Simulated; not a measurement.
# BaTiO3: interstitial O

What does interstitial O do to the electrons of BaTiO3 (Amm2 host)? The defect is relaxed in a supercell and its densities are compared with the perfect crystal's.

Method: DFT PBE, scalar-relativistic, plane waves, PAW.

## (1) The structure to begin with

It takes space group Amm2 (No. 38, orthorhombic). Conventional cell: a = 3.986 Å, b = 5.674 Å, c = 5.690 Å, α = 90.00°, β = 90.00°, γ = 90.00°. Around Ba (site symmetry mm2) lie 12 O at 2.77 to 2.92 Å. Ti (site symmetry mm2) has 6 O at 1.93 to 2.09 Å in its first shell of neighbours. O (site symmetry mm2) has 2 Ti at 2.00 Å and 4 Ba at 2.77 to 2.92 Å in its first shell of neighbours. Around O (site symmetry m) lie 2 Ti at 1.93 to 2.09 Å and 4 Ba at 2.81 to 2.84 Å.

Structure file:

```
CELL_PARAMETERS angstrom
7.97100 0.00000 0.00000
0.00000 5.67380 5.69030
0.00000 -5.67380 5.69030
ATOMIC_POSITIONS crystal
Ba 0.00000 0.00000 0.00000
Ba 0.00000 0.00000 0.50000
Ba 0.00000 0.50000 0.00000
Ba 0.00000 0.50000 0.50000
Ba 0.50000 0.00000 0.00000
Ba 0.50000 0.00000 0.50000
Ba 0.50000 0.50000 0.00000
Ba 0.50000 0.50000 0.50000
Ti 0.25000 0.25620 0.25620
Ti 0.25000 0.25620 0.75620
Ti 0.25000 0.75620 0.25620
Ti 0.25000 0.75620 0.75620
Ti 0.75000 0.25620 0.25620
Ti 0.75000 0.25620 0.75620
Ti 0.75000 0.75620 0.25620
Ti 0.75000 0.75620 0.75620
O 0.00000 0.24370 0.24370
O 0.00000 0.24370 0.74370
O 0.00000 0.74370 0.24370
O 0.00000 0.74370 0.74370
O 0.50000 0.24370 0.24370
O 0.50000 0.24370 0.74370
O 0.50000 0.74370 0.24370
O 0.50000 0.74370 0.74370
O 0.25000 0.25262 0.49592
O 0.25000 0.25262 0.99592
O 0.25000 0.75262 0.49592
O 0.25000 0.75262 0.99592
O 0.75000 0.25262 0.49592
O 0.75000 0.25262 0.99592
O 0.75000 0.75262 0.49592
O 0.75000 0.75262 0.99592
O 0.25000 0.49592 0.25262
O 0.25000 0.49592 0.75262
O 0.25000 0.99592 0.25262
O 0.25000 0.99592 0.75262
O 0.75000 0.49592 0.25262
O 0.75000 0.49592 0.75262
O 0.75000 0.99592 0.25262
O 0.75000 0.99592 0.75262
```

The runs take a perfect supercell of 40 atoms; the defect goes to fractional position (0.000, 0.750, 0.500).

## (2) The perfect supercell

input.yaml reads:

```yaml
crystal:
  lattice:
    - [7.971, 0.0, 0.0]
    - [0.0, 5.6738, 5.6903]
    - [0.0, -5.6738, 5.6903]
  atoms:
    - { symbol: Ba, position: [0.0, 0.0, 0.0] }
    - { symbol: Ba, position: [0.0, 0.0, 0.5] }
    - { symbol: Ba, position: [0.0, 0.5, 0.0] }
    - { symbol: Ba, position: [0.0, 0.5, 0.5] }
    - { symbol: Ba, position: [0.5, 0.0, 0.0] }
    - { symbol: Ba, position: [0.5, 0.0, 0.5] }
    - { symbol: Ba, position: [0.5, 0.5, 0.0] }
    - { symbol: Ba, position: [0.5, 0.5, 0.5] }
    - { symbol: Ti, position: [0.25, 0.2562, 0.2562] }
    - { symbol: Ti, position: [0.25, 0.2562, 0.7562] }
    - { symbol: Ti, position: [0.25, 0.7562, 0.2562] }
    - { symbol: Ti, position: [0.25, 0.7562, 0.7562] }
    - { symbol: Ti, position: [0.75, 0.2562, 0.2562] }
    - { symbol: Ti, position: [0.75, 0.2562, 0.7562] }
    - { symbol: Ti, position: [0.75, 0.7562, 0.2562] }
    - { symbol: Ti, position: [0.75, 0.7562, 0.7562] }
    - { symbol: O, position: [0.0, 0.2437, 0.2437] }
    - { symbol: O, position: [0.0, 0.2437, 0.7437] }
    - { symbol: O, position: [0.0, 0.7437, 0.2437] }
    - { symbol: O, position: [0.0, 0.7437, 0.7437] }
    - { symbol: O, position: [0.5, 0.2437, 0.2437] }
    - { symbol: O, position: [0.5, 0.2437, 0.7437] }
    - { symbol: O, position: [0.5, 0.7437, 0.2437] }
    - { symbol: O, position: [0.5, 0.7437, 0.7437] }
    - { symbol: O, position: [0.25, 0.25262, 0.49592] }
    - { symbol: O, position: [0.25, 0.25262, 0.99592] }
    - { symbol: O, position: [0.25, 0.75262, 0.49592] }
    - { symbol: O, position: [0.25, 0.75262, 0.99592] }
    - { symbol: O, position: [0.75, 0.25262, 0.49592] }
    - { symbol: O, position: [0.75, 0.25262, 0.99592] }
    - { symbol: O, position: [0.75, 0.75262, 0.49592] }
    - { symbol: O, position: [0.75, 0.75262, 0.99592] }
    - { symbol: O, position: [0.25, 0.49592, 0.25262] }
    - { symbol: O, position: [0.25, 0.49592, 0.75262] }
    - { symbol: O, position: [0.25, 0.99592, 0.25262] }
    - { symbol: O, position: [0.25, 0.99592, 0.75262] }
    - { symbol: O, position: [0.75, 0.49592, 0.25262] }
    - { symbol: O, position: [0.75, 0.49592, 0.75262] }
    - { symbol: O, position: [0.75, 0.99592, 0.25262] }
    - { symbol: O, position: [0.75, 0.99592, 0.75262] }
basis:
  ecutwfc: 420
  fft_grid_basis: typed
kpoints:
  mp_grid: { grid: [2, 2, 2] }
hamiltonian:
  xc: pbe
  pseudopotentials: { kind: paw }
scf:
  occupations: { method: gaussian, width: 0.05 }
output:
  forces: true
  stress: false
  eigenvalues: true
  bader: false
  write_density: true
  volumetric_format: npy
```

Command:

```sh
$ dft run input.yaml --threads 4 --pin off --max-ram 10240MiB --backend cpu --events-out ev --progress --plain --runs-dir out
```

The program printed, shortened:

```text
Warning: RAYON_NUM_THREADS=4 ignored (pool sized by the plan → 4); use --threads N
[...]
Pseudopotentials: kind: paw
Pseudopotential: Ba, paw, valence charge 10, recommended cutoff 420 eV (normal), Ba.paw
Pseudopotential: Ti, paw, valence charge 12, recommended cutoff 420 eV (normal), Ti.paw
Pseudopotential: O, paw, valence charge 6, recommended cutoff 420 eV (normal), O.paw
Functional definition: PBE
[...]
Crystal: 40 atoms, lattice volume = 514.697 Å³
Basis set: ecut = 420 eV, 10019 PW (Γ), exchange–correlation on 108×108×108 points (8 copies of the dense FFT grid, shifted against one another)
Bands: 200, of which v1, the nominal top of the filled ones, is band 160 counted from 1 (159 counted from 0)
[...]
SCF iter   6: F=-81276.462021 eV  HF=-81276.462021 eV  |F-HF|=3.82e-8  |Δ(HF+E_count)|=   7.04e-7  Δρ=6.70e-6  dr2=8.39e-8  ethr=3.13e-11  ⟨swp⟩=7.5  Hψ=5584  notcnv=0
[...]
SCF converged after 6 iterations
Free energy (F): -81276.462021 eV
[...]
E sigma→0 (E₀):  -81276.462021 eV
Fermi energy:    11.209549 eV
[...]
--- Forces (eV/Å), atoms counted from 1 ---
  atom   1  Ba     0.00000000     0.00000000     0.15875082
  atom   2  Ba     0.00000000    -0.00000000     0.15875082
  atom   3  Ba     0.00000000    -0.00000000     0.15875082
  atom   4  Ba     0.00000000    -0.00000000     0.15875082
  atom   5  Ba     0.00000000     0.00000000     0.15875082
  atom   6  Ba     0.00000000    -0.00000000     0.15875082
  atom   7  Ba     0.00000000    -0.00000000     0.15875082
  atom   8  Ba     0.00000000    -0.00000000     0.15875082
[...]
--- Band table (eV; the first three rows and the last of 6) ---
[...]
```

Wall time 7.2 s (4 threads of Intel Xeon Platinum 8259CL at 2.50GHz (Skylake/Cascade Lake), shared host); peak memory 2.5 GiB.

(Continued in part 2 of 4.)
